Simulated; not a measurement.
# Excited configurations of F⁺

Aim: excitation energies and quantum defects of the outer electron of F⁺, by total-energy differences.

The numbers are computed with a radial shooting solver on a logarithmic mesh, Libxc functionals (non-relativistic Kohn-Sham, r2SCAN, spin-polarised, spherical densities, point nucleus; open shells are filled with parallel spins first), except any that are marked as measured or tabulated.

1 further run of the same task is left out (it didn't finish).

### Step 1. Starting point

* element: fluorine (Z = 9)
* charge: +1
* electrons: 8
* configuration: [He] 2s2 2p4

Outer shells as boxes (Hund's rule):

F⁺
```
[He] core
2s [↑↓]
2p [↑↓][↑ ][↑ ]
```

### Step 2. Ground configuration: [He] 2s2 2p4

Input:

```text
Z 9
configuration [He] 2s2 2p4
relativity non-relativistic
functional r2scan,r2scan
spin polarised
nucleus point
```

### Step 3. The ion: [He] 2s2 2p3

Input:

```text
Z 9
configuration [He] 2s2 2p3
relativity non-relativistic
functional r2scan,r2scan
spin polarised
nucleus point
```

### Step 4. Outer electron in 4d: [He] 2s2 2p3 4d1

Input:

```text
Z 9
configuration [He] 2s2 2p3 4d1
relativity non-relativistic
functional r2scan,r2scan
spin polarised
nucleus point
```

### Step 5. Outer electron in 4f: [He] 2s2 2p3 4f1

Input:

```text
Z 9
configuration [He] 2s2 2p3 4f1
relativity non-relativistic
functional r2scan,r2scan
spin polarised
nucleus point
```

### Step 6. Outer electron in 5f: [He] 2s2 2p3 5f1

Input:

```text
Z 9
configuration [He] 2s2 2p3 5f1
relativity non-relativistic
functional r2scan,r2scan
spin polarised
nucleus point
```

### Step 7. Outer electron in 6p: [He] 2s2 2p3 6p1

Input:

```text
Z 9
configuration [He] 2s2 2p3 6p1
relativity non-relativistic
functional r2scan,r2scan
spin polarised
nucleus point
```

### Step 8. Outer electron in 7s: [He] 2s2 2p3 7s1

Input:

```text
Z 9
configuration [He] 2s2 2p3 7s1
relativity non-relativistic
functional r2scan,r2scan
spin polarised
nucleus point
```

### Step 9. Outer electron in 7d: [He] 2s2 2p3 7d1

Input:

```text
Z 9
configuration [He] 2s2 2p3 7d1
relativity non-relativistic
functional r2scan,r2scan
spin polarised
nucleus point
```

What does the calculation give? Wanted: for each run, outer orbital; excitation; binding; n*; quantum defect; <r>.

**Answer**, as computed:

```
outer orbital  excitation (eV)  binding (eV)     n*  quantum defect  <r> (bohr)
           4d           30.465         3.597  3.890           0.110       9.892
           4f           30.695         3.367  4.021          -0.021       9.131
           5f           31.834         2.228  4.942           0.058       15.74
           6p           32.094         1.968  5.258           0.742       20.91
           7d           32.853         1.209  6.711           0.289       33.51
```

Binding is E(ion) − E, and n* = 2/√(2·binding) in atomic units. The Δ-SCF energy to the ion that was run is 34.062 eV (NIST's first ionisation energy, to the ion's ground state: 34.971 eV, measured). Mean quantum defects: d 0.20, f 0.02, p 0.74. They fall with l, since high-l orbitals stay out of the core. Self-interaction in the functional shifts them, so they are the method's values and not measured ones. Open shells are spherical and high-spin; term and fine-structure splittings are not resolved.

**Sources of the measured values.**

From NIST: ionisation energy of F⁺ 34.9708 eV.

Run times: 8 timed runs behind this (1 unconverged or failed) lasted 0.09 to 1.6 s of wall time each (median 0.21 s), on one thread (processor not recorded).
